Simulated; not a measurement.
# MgZn2O3: a listed cell, distorted in several ways

Aim: see how energy, forces, stress and gap of MgZn2O3 answer to further strains and shifts, swapped elements, distortions that keep the symmetry. Nothing is relaxed unless a step says so.

Program: an electronic-structure code. Level of theory: DFT PBE, scalar-relativistic, plane waves, PAW. These are calculated values, not measurements.

**1. The system as given**

Symmetry: P-3m1, No. 164, trigonal system. The conventional cell has a = 3.053 Å, b = 3.053 Å, c = 7.452 Å, α = 90.00°, β = 90.00°, γ = 120.00°. Mg (site symmetry -3m) has 6 O at 2.13 Å as nearest neighbours. Around Zn (site symmetry 3m) lie 6 O at 2.16 to 2.17 Å. Around O (site symmetry 3m) lie 3 Mg at 2.13 Å and 3 Zn at 2.17 Å. O (site symmetry -3m) is surrounded by 6 Zn at 2.16 Å.

As a file:

```cif
data_structure
_symmetry_space_group_name_H-M 'P 1'
_symmetry_Int_Tables_number 1
_cell_length_a 3.0526
_cell_length_b 3.0526
_cell_length_c 7.4520
_cell_angle_alpha 90.000
_cell_angle_beta 90.000
_cell_angle_gamma 120.000
_cell_volume 60.14
loop_
_atom_site_label
_atom_site_type_symbol
_atom_site_fract_x
_atom_site_fract_y
_atom_site_fract_z
_atom_site_occupancy
Mg1 Mg 0.00000 0.00000 0.00000 1
Zn1 Zn 0.33333 0.66667 0.66842 1
Zn2 Zn 0.66667 0.33333 0.33158 1
O1 O 0.33333 0.66667 0.16070 1
O2 O 0.66667 0.33333 0.83930 1
O3 O 0.00000 0.00000 0.50000 1
```

The structure comes from the Materials Project (structure only).

**2. Substitution of an element, cell strained: Mg → Cd, first probe**

The change: Cd takes all sites of Mg, and lengths are scaled by 1.003 as a first guess of the size; strain xx, yy, zz, yz, xz, xy = +1.7, +1.7, +10.7, +0.0, +0.0, +0.0 %; atoms moved by 0.25 Å root mean square, at most 0.39 Å.

Contents of input.yaml:

```yaml
crystal:
  lattice:
    - [3.1128228157, 0.0, 0.0]
    - [-1.5564114078, 2.6957836358, 0.0]
    - [0.0, 0.0, 8.2718167115]
  atoms:
    - { symbol: Cd, position: [0.0, 0.0, 0.0] }
    - { symbol: Zn, position: [0.3333333333, 0.6666666667, 0.6940858144] }
    - { symbol: Zn, position: [0.6666666667, 0.3333333333, 0.3059141856] }
    - { symbol: O, position: [0.3333333333, 0.6666666667, 0.1085709794] }
    - { symbol: O, position: [0.6666666667, 0.3333333333, 0.8914290206] }
    - { symbol: O, position: [0.0, 0.0, 0.5] }
basis:
  ecutwfc: 420
kpoints:
  mp_grid: { grid: [6, 6, 2] }
hamiltonian:
  xc: pbe
scf:
  occupations: { method: gaussian, width: 0.1 }
output:
  forces: true
  stress: true
  eigenvalues: true
```

Output, shortened:

```text
Warning: RAYON_NUM_THREADS=1 ignored (pool sized by the plan → 1); use --threads N
[...]
Pseudopotentials: kind: paw
Pseudopotential: Cd, paw, valence charge 20, recommended cutoff 420 eV (normal), Cd.paw
Pseudopotential: Zn, paw, valence charge 12, recommended cutoff 420 eV (normal), Zn.paw
Pseudopotential: O, paw, valence charge 6, recommended cutoff 420 eV (normal), O.paw
Functional definition: PBE
[...]
Crystal: 6 atoms, lattice volume = 69.413 Å³
Basis set: ecut = 420 eV, 1359 PW (Γ), exchange–correlation on 48×48×120 points (8 copies of the dense FFT grid, shifted against one another)
Bands: 38, of which v1, the nominal top of the filled ones, is band 31 counted from 1 (30 counted from 0)
Symmetry: 12 space group operations
Space group: P-3m1 (ITA 164), of the structure as read, at distance tolerance 4.1e-5 Å
k-points: 14 of 72
[...]
SCF iter   1: F=—  HF=-16588.927082 eV  |F-HF|=—  |Δ(HF+E_count)|=         —  Δρ=7.36e-3  dr2=1.28e-1  ethr=1.77e-3  ⟨swp⟩=5.7  Hψ=1975  notcnv=0  defer=6
[...]
SCF iter   8: F=-16588.912940 eV  HF=-16588.912940 eV  |F-HF|=1.15e-8  |Δ(HF+E_count)|=   1.40e-7  Δρ=7.93e-6  dr2=5.22e-8  ethr=1.61e-10  ⟨swp⟩=5.4  Hψ=2304  notcnv=0
[...]
SCF converged after 8 iterations
Free energy (F): -16588.912940 eV
[...]
E sigma→0 (E₀):  -16588.908155 eV
Entropy (-TS):   -0.009569 eV (-1.595 meV/atom)
Fermi energy:    11.227701 eV
[...]
--- Forces (eV/Å), atoms counted from 1 ---
  atom   1  Cd    -0.00000000    -0.00000000     0.00000000
  atom   2  Zn    -0.00000000    -0.00000000    -1.53798448
  atom   3  Zn     0.00000000     0.00000000     1.53798448
  atom   4  O      0.00000000     0.00000000     7.47917073
  atom   5  O     -0.00000000    -0.00000000    -7.47917073
  atom   6  O      0.00000000     0.00000000     0.00000000
[...]
--- Stress (GPa, compression-positive) ---
       36.149631       0.000000       0.000000
        0.000000      36.149631       0.000000
        0.000000       0.000000       1.409246
  P = ⅓ Tr σ = 24.5695 GPa (245.695 kbar)
--- Band table (eV; the first three rows and the last of 14) ---
[...]
```

Wall time 2.6 s (1 thread of an Arm CPU, shared host); peak memory 0.35 GiB.

**3. One element swapped, cell strained: Mg → Cd**

input.yaml, as its differences from that of step 2:

```diff
@@ -15,3 +15,3 @@
 kpoints:
-  mp_grid: { grid: [6, 6, 2] }
+  mp_grid: { grid: [15, 15, 4] }
 hamiltonian:
```

Output, shortened:

```text
Warning: RAYON_NUM_THREADS=1 ignored (pool sized by the plan → 1); use --threads N
[...]
Pseudopotentials: kind: paw
Pseudopotential: Cd, paw, valence charge 20, recommended cutoff 420 eV (normal), Cd.paw
Pseudopotential: Zn, paw, valence charge 12, recommended cutoff 420 eV (normal), Zn.paw
Pseudopotential: O, paw, valence charge 6, recommended cutoff 420 eV (normal), O.paw
Functional definition: PBE
[...]
Crystal: 6 atoms, lattice volume = 69.413 Å³
Basis set: ecut = 420 eV, 1359 PW (Γ), exchange–correlation on 48×48×120 points (8 copies of the dense FFT grid, shifted against one another)
Bands: 38, of which v1, the nominal top of the filled ones, is band 31 counted from 1 (30 counted from 0)
Symmetry: 12 space group operations
Space group: P-3m1 (ITA 164), of the structure as read, at distance tolerance 4.1e-5 Å
k-points: 100 of 900
[...]
SCF iter   9: F=-16588.936912 eV  HF=-16588.936912 eV  |F-HF|=6.65e-9  |Δ(HF+E_count)|=   9.01e-9  Δρ=5.67e-6  dr2=2.55e-8  ethr=1.61e-10  ⟨swp⟩=8.3  Hψ=15244  notcnv=0
[...]
SCF converged after 9 iterations
Free energy (F): -16588.936912 eV
[...]
E sigma→0 (E₀):  -16588.934382 eV
Entropy (-TS):   -0.005058 eV (-0.843 meV/atom)
Fermi energy:    11.185910 eV
[...]
--- Forces (eV/Å), atoms counted from 1 ---
  atom   1  Cd     0.00000000     0.00000000     0.00000000
  atom   2  Zn    -0.00000000    -0.00000000    -1.55270046
  atom   3  Zn     0.00000000     0.00000000     1.55270046
  atom   4  O      0.00000000     0.00000000     7.44674234
  atom   5  O     -0.00000000    -0.00000000    -7.44674234
  atom   6  O      0.00000000    -0.00000000     0.00000000
[...]
--- Stress (GPa, compression-positive) ---
       36.107325       0.000000       0.000000
        0.000000      36.107325       0.000000
        0.000000       0.000000       1.350106
  P = ⅓ Tr σ = 24.5216 GPa (245.216 kbar)
--- Band table (eV; the first three rows and the last of 100) ---
[...]
```

It took 14 s on 1 thread of an Arm CPU, shared host; peak memory 0.48 GiB.

**4. A distortion that keeps the symmetry**

Against the listed cell: strain xx, yy, zz, yz, xz, xy = -0.9, -0.9, +5.1, +0.0, +0.0, +0.0 %; atoms moved by 0.25 Å root mean square, at most 0.36 Å.

Contents of input.yaml:

```yaml
crystal:
  lattice:
    - [3.025552979, 0.0, 0.0]
    - [-1.5127764895, 2.6202057403, 0.0]
    - [0.0, 0.0, 7.833140479]
  atoms:
    - { symbol: Mg, position: [0.0, 0.0, 0.0] }
    - { symbol: Zn, position: [0.3333333333, 0.6666666667, 0.7016502314] }
    - { symbol: Zn, position: [0.6666666667, 0.3333333333, 0.2983497686] }
    - { symbol: O, position: [0.3333333333, 0.6666666667, 0.2083640328] }
    - { symbol: O, position: [0.6666666667, 0.3333333333, 0.7916359672] }
    - { symbol: O, position: [0.0, 0.0, 0.5] }
basis:
  ecutwfc: 420
kpoints:
  mp_grid: { grid: [12, 12, 4] }
hamiltonian:
  xc: pbe
scf:
  occupations: { method: gaussian, width: 0.02 }
output:
  forces: true
  stress: true
  eigenvalues: true
  populations: true
```

Output, shortened:

```text
Warning: RAYON_NUM_THREADS=1 ignored (pool sized by the plan → 1); use --threads N
[...]
Pseudopotentials: kind: paw
Pseudopotential: Mg, paw, valence charge 10, recommended cutoff 420 eV (normal), Mg.paw
Pseudopotential: Zn, paw, valence charge 12, recommended cutoff 420 eV (normal), Zn.paw
Pseudopotential: O, paw, valence charge 6, recommended cutoff 420 eV (normal), O.paw
Functional definition: PBE
[...]
Crystal: 6 atoms, lattice volume = 62.098 Å³
Basis set: ecut = 420 eV, 1215 PW (Γ), exchange–correlation on 48×48×108 points (8 copies of the dense FFT grid, shifted against one another)
Bands: 32, of which v1, the nominal top of the filled ones, is band 26 counted from 1 (25 counted from 0)
Symmetry: 12 space group operations
Space group: P-3m1 (ITA 164), of the structure as read, at distance tolerance 4.0e-5 Å
k-points: 69 of 576
[...]
Free energy (F): -10263.045291 eV
[...]
E sigma→0 (E₀):  -10263.045089 eV
Entropy (-TS):   -0.000403 eV (-0.067 meV/atom)
Fermi energy:    10.622623 eV
[...]
--- Forces (eV/Å), atoms counted from 1 ---
  atom   1  Mg    -0.00000000     0.00000000     0.00000000
  atom   2  Zn    -0.00000000     0.00000000    -5.66568118
  atom   3  Zn     0.00000000    -0.00000000     5.66568118
  atom   4  O     -0.00000000     0.00000000    -5.21308048
  atom   5  O      0.00000000    -0.00000000     5.21308048
  atom   6  O      0.00000000    -0.00000000     0.00000000
[...]
--- Stress (GPa, compression-positive) ---
       26.997043       0.000000       0.000000
        0.000000      26.997043      -0.000000
        0.000000       0.000000      -9.024456
  P = ⅓ Tr σ = 14.9899 GPa (149.899 kbar)
--- Band table (eV; the first three rows and the last of 69) ---
[...]
--- Löwdin populations: 6 sites ---
  site symbol       q [e]
     0     Mg      8.6923
     1     Zn     10.5533
     2     Zn     10.5533
     3      O      7.2662
     4      O      7.2662
     5      O      7.1046
  spilling = 0.010848 (of n_electrons = 52.000000)
```

Wall time 9.2 s (1 thread of an Arm CPU, shared host); peak memory 0.38 GiB.

By site:

```csv
atom,Löwdin electrons
Mg1,8.69
Zn2,10.55
Zn3,10.55
O4,7.27
O5,7.27
O6,7.10
```

The Löwdin counts miss 0.56 of the 52 electrons, which the atomic orbitals do not span, so they are no charges.

**5. One element swapped, cell strained: Zn → V, first probe**

Against the listed cell: V takes all sites of Zn, and lengths are scaled by 1.064 as a first guess of the size; strain xx, yy, zz, yz, xz, xy = -1.2, -1.2, -7.2, +0.0, +0.0, +0.0 %; atoms moved by 0.25 Å root mean square, at most 0.43 Å.

Contents of input.yaml:

```yaml
crystal:
  lattice:
    - [3.2079557285, 0.0, 0.0]
    - [-1.6039778643, 2.7781711551, 0.0]
    - [0.0, 0.0, 7.3556492516]
  atoms:
    - { symbol: Mg, position: [0.0, 0.0, 0.0] }
    - { symbol: V, position: [0.3333333333, 0.6666666667, 0.6107246006], spin: 2.0 }
    - { symbol: V, position: [0.6666666667, 0.3333333333, 0.3892753994], spin: 2.0 }
    - { symbol: O, position: [0.3333333333, 0.6666666667, 0.1537662716] }
    - { symbol: O, position: [0.6666666667, 0.3333333333, 0.8462337284] }
    - { symbol: O, position: [0.0, 0.0, 0.5] }
basis:
  ecutwfc: 420
kpoints:
  mp_grid: { grid: [6, 6, 4] }
hamiltonian:
  xc: pbe
scf:
  occupations: { method: gaussian, width: 0.1 }
  lower_state_search: "off"
output:
  forces: true
  stress: true
  eigenvalues: true
  populations: true
magnetization:
  spin_polarized: true
```

Output, shortened:

```text
[...]
SCF converged after 19 iterations
Magnetization: -0.0000 μB (27.0000 up, 27.0000 down)
Absolute magnetization: 0.0000 μB (∫|ρ↑−ρ↓|, with the PAW one-centre terms)
Spin contamination: 0.0000 ħ² per cell (⟨S²⟩ above its minimum at these occupations)
Per-site moments (μB) at R_I (Å): [(1.6664379337842116e-8, 0.8951917650166135), (8.299997786287441e-8, 0.8346025571057542), (8.299997796852769e-8, 0.8346025571057542), (-1.9346266138655633e-7, 0.8951917650166136), (-1.9346266142890236e-7, 0.8951917650166135), (-2.0443400330369085e-7, [...]
Free energy (F): -9453.692524 eV
[...]
E sigma→0 (E₀):  -9453.683588 eV
Entropy (-TS):   -0.017872 eV (-2.979 meV/atom)
Fermi energy:    11.949118 eV
[...]
--- Forces (eV/Å), atoms counted from 1 ---
  atom   1  Mg    -0.00000000     0.00000000     0.00000000
  atom   2  V     -0.00000000    -0.00000000     2.54203911
  atom   3  V      0.00000000     0.00000000    -2.54203911
  atom   4  O     -0.00000000    -0.00000000     1.68233667
  atom   5  O      0.00000000     0.00000000    -1.68233667
  atom   6  O      0.00000000     0.00000000     0.00000000
[...]
--- Stress (GPa, compression-positive) ---
      -13.883433       0.000000       0.000000
       -0.000000     -13.883433       0.000000
        0.000000       0.000000     -14.962160
  P = ⅓ Tr σ = -14.2430 GPa (-142.430 kbar)
--- Band table (eV; the first three rows and the last of 48) ---
[...]
--- Löwdin populations: 6 sites ---
  site symbol       q [e]    m [muB]
     0     Mg      8.4525     0.0000
     1      V     12.1751     0.0000
     2      V     12.1751     0.0000
     3      O      7.1114    -0.0000
     4      O      7.1114    -0.0000
     5      O      6.6319    -0.0000
  spilling = 0.006341 (of n_electrons = 54.000000)
```

It took 14 s on 1 thread of an Arm CPU, shared host; peak memory 0.38 GiB.

Per atom:

```csv
atom,Löwdin electrons
Mg1,8.45
V2,12.18
V3,12.18
O4,7.11
O5,7.11
O6,6.63
```

The Löwdin counts miss 0.34 of the 54 electrons, which the atomic orbitals do not span, so they are no charges.

**6. One element swapped, cell strained: Zn → V**

Contents of input.yaml:

```yaml
crystal:
  lattice:
    - [3.2079557285, 0.0, 0.0]
    - [-1.6039778643, 2.7781711551, 0.0]
    - [0.0, 0.0, 7.3556492516]
  atoms:
    - { symbol: Mg, position: [0.0, 0.0, 0.0] }
    - { symbol: V, position: [0.3333333333, 0.6666666667, 0.6107246006] }
    - { symbol: V, position: [0.6666666667, 0.3333333333, 0.3892753994] }
    - { symbol: O, position: [0.3333333333, 0.6666666667, 0.1537662716] }
    - { symbol: O, position: [0.6666666667, 0.3333333333, 0.8462337284] }
    - { symbol: O, position: [0.0, 0.0, 0.5] }
basis:
  ecutwfc: 420
kpoints:
  mp_grid: { grid: [12, 12, 6] }
hamiltonian:
  xc: pbe
scf:
  occupations: { method: gaussian, width: 0.1 }
output:
  forces: true
  stress: true
  eigenvalues: true
```

Output, shortened:

```text
Warning: RAYON_NUM_THREADS=1 ignored (pool sized by the plan → 1); use --threads N
[...]
Pseudopotentials: kind: paw
Pseudopotential: Mg, paw, valence charge 10, recommended cutoff 420 eV (normal), Mg.paw
Pseudopotential: V, paw, valence charge 13, recommended cutoff 420 eV (normal), V.paw
Pseudopotential: O, paw, valence charge 6, recommended cutoff 420 eV (normal), O.paw
Functional definition: PBE
[...]
Crystal: 6 atoms, lattice volume = 65.555 Å³
Basis set: ecut = 420 eV, 1321 PW (Γ), exchange–correlation on 48×48×100 points (8 copies of the dense FFT grid, shifted against one another)
Bands: 33, of which v1, the nominal top of the filled ones, is band 27 counted from 1 (26 counted from 0)
Symmetry: 12 space group operations
Space group: P-3m1 (ITA 164), of the structure as read, at distance tolerance 4.0e-5 Å
k-points: 100 of 864
[...]
SCF iter   8: F=-9453.704960 eV  HF=-9453.704960 eV  |F-HF|=2.06e-8  |Δ(HF+E_count)|=   9.53e-8  Δρ=1.08e-5  dr2=8.87e-8  ethr=1.85e-10  ⟨swp⟩=6.7  Hψ=12670  notcnv=0
[...]
SCF converged after 8 iterations
Free energy (F): -9453.704960 eV
[...]
E sigma→0 (E₀):  -9453.701971 eV
Entropy (-TS):   -0.005978 eV (-0.996 meV/atom)
Fermi energy:    11.950425 eV
[...]
--- Forces (eV/Å), atoms counted from 1 ---
  atom   1  Mg    -0.00000000    -0.00000000     0.00000000
  atom   2  V     -0.00000000    -0.00000000     2.57277936
  atom   3  V      0.00000000     0.00000000    -2.57277936
  atom   4  O     -0.00000000    -0.00000000     1.69104988
  atom   5  O      0.00000000     0.00000000    -1.69104988
  atom   6  O      0.00000000     0.00000000     0.00000000
[...]
--- Stress (GPa, compression-positive) ---
      -14.043278      -0.000000       0.000000
       -0.000000     -14.043278       0.000000
        0.000000      -0.000000     -14.898319
  P = ⅓ Tr σ = -14.3283 GPa (-143.283 kbar)
--- Band table (eV; the first three rows and the last of 100) ---
[...]
```

Wall time 11 s (1 thread of an Arm CPU, shared host); peak memory 0.44 GiB.

**7. A change within a subgroup**

The change: strain xx, yy, zz, yz, xz, xy = +0.7, +1.4, +1.6, -0.6, +1.0, +0.6 %; atoms moved by 0.15 Å root mean square, at most 0.20 Å.

Contents of input.yaml:

```yaml
crystal:
  lattice:
    - [3.0740893032, 0.018315594, 0.0305259901]
    - [-1.5211828819, 2.6714019771, -0.0305167302]
    - [0.07452043, -0.0429982881, 7.5720954127]
  atoms:
    - { symbol: Mg, position: [-0.0357794201, -0.0357794201, 0.0] }
    - { symbol: Zn, position: [0.3786236362, 0.6641873923, 0.687063134] }
    - { symbol: Zn, position: [0.6641873923, 0.3786236362, 0.312936866] }
    - { symbol: O, position: [0.3364548188, 0.6411458215, 0.1448190767] }
    - { symbol: O, position: [0.6411458215, 0.3364548188, 0.8551809233] }
    - { symbol: O, position: [0.0153677514, 0.0153677514, 0.5] }
basis:
  ecutwfc: 420
kpoints:
  mp_grid: { grid: [12, 12, 4] }
hamiltonian:
  xc: pbe
scf:
  occupations: { method: gaussian, width: 0.02 }
output:
  forces: true
  stress: true
  eigenvalues: true
```

Output, shortened:

```text
Warning: 1 symmetry operations that the atoms keep within the bar at which the run's group was sought (crystal.symmetry.tolerance 1.0e-5, or twice it) were not taken beside the 1 unitary ones that the detection took (of a slab, those that keep its plane). If the more symmetric cell is [...]
Warning: RAYON_NUM_THREADS=1 ignored (pool sized by the plan → 1); use --threads N
[...]
Pseudopotentials: kind: paw
Pseudopotential: Mg, paw, valence charge 10, recommended cutoff 420 eV (normal), Mg.paw
Pseudopotential: Zn, paw, valence charge 12, recommended cutoff 420 eV (normal), Zn.paw
Pseudopotential: O, paw, valence charge 6, recommended cutoff 420 eV (normal), O.paw
Functional definition: PBE
[...]
Crystal: 6 atoms, lattice volume = 62.386 Å³
Basis set: ecut = 420 eV, 1225 PW (Γ), exchange–correlation on 48×48×108 points (8 copies of the dense FFT grid, shifted against one another)
Bands: 32, of which v1, the nominal top of the filled ones, is band 26 counted from 1 (25 counted from 0)
Symmetry: 1 space group operations
Space group: P1 (ITA 1), of the structure as read, at distance tolerance 4.0e-5 Å
k-points: 292 of 576 (time reversal used)
[...]
SCF iter   1: F=—  HF=-10266.723523 eV  |F-HF|=—  |Δ(HF+E_count)|=         —  Δρ=1.75e-3  dr2=4.90e-3  ethr=1.77e-3  ⟨swp⟩=6.1  Hψ=42717  notcnv=0  defer=1
[...]
SCF iter   7: F=-10266.722581 eV  HF=-10266.722581 eV  |F-HF|=2.30e-8  |Δ(HF+E_count)|=   1.28e-7  Δρ=9.10e-6  dr2=4.54e-8  ethr=1.92e-10  ⟨swp⟩=6.0  Hψ=41884  notcnv=0
[...]
SCF converged after 7 iterations
Free energy (F): -10266.722581 eV
[...]
E sigma→0 (E₀):  -10266.722581 eV
Fermi energy:    9.209107 eV
[...]
--- Forces (eV/Å), atoms counted from 1 ---
  atom   1  Mg     0.40308125     0.69813498    -0.00002281
  atom   2  Zn    -0.27108136     0.08246387    -1.65126186
  atom   3  Zn     0.20695094    -0.19353474     1.65127400
  atom   4  O     -0.76304960     0.05163763     0.89031479
  atom   5  O      0.42627687    -0.63492093    -0.89030220
  atom   6  O     -0.00219270    -0.00380640    -0.00000192
[...]
--- Stress (GPa, compression-positive) ---
       -2.769393      -1.363699      -1.702297
       -1.363699      -4.343994       0.982442
       -1.702296       0.982442      -3.579346
  P = ⅓ Tr σ = -3.5642 GPa (-35.642 kbar)
--- Band table (eV; the first three rows and the last of 292) ---
[...]
```

Wall time 57 s (1 thread of an Arm CPU, shared host); peak memory 0.65 GiB.

**8. Results**

```
step                                         case  energy (meV/atom)  pressure (GPa)  largest force (eV/Å)  gap on the mesh (eV)
                         listed cell, run earlier                  0            -0.8                  0.02                  1.72
   3  one element swapped, cell strained: Mg → Cd                n/a            24.5                  7.45                  0.00
   4         a distortion that keeps the symmetry             +698.2            15.0                  5.67                  0.00
   6   one element swapped, cell strained: Zn → V                n/a           -14.3                  2.57                  0.00
   7                   a change within a subgroup              +85.3            -3.6                  1.68                  0.99
```

Energies are counted from the listed cell, with the smearing taken to zero. Other atoms or functionals have another zero of energy (n/a). A gap of 0.00 means none on the mesh at this level.

**Reading.** At the listed geometry the pressure is -0.8 GPa and the largest force 0.02 eV/Å: close to this functional's equilibrium. No comparable point lies below the listed cell. The costliest is step 4, at 698 meV/atom. Among the distorted cells of the listed formula and level the largest force, 5.67 eV/Å, comes in step 4, shared by 2 atoms. Among the distorted cells of the listed formula and level the gap runs from none (metal) to 0.99 eV. 

The gaps are Kohn-Sham values of a semilocal functional, not quasiparticle or optical gaps. Such gaps usually fall short of the measured ones.
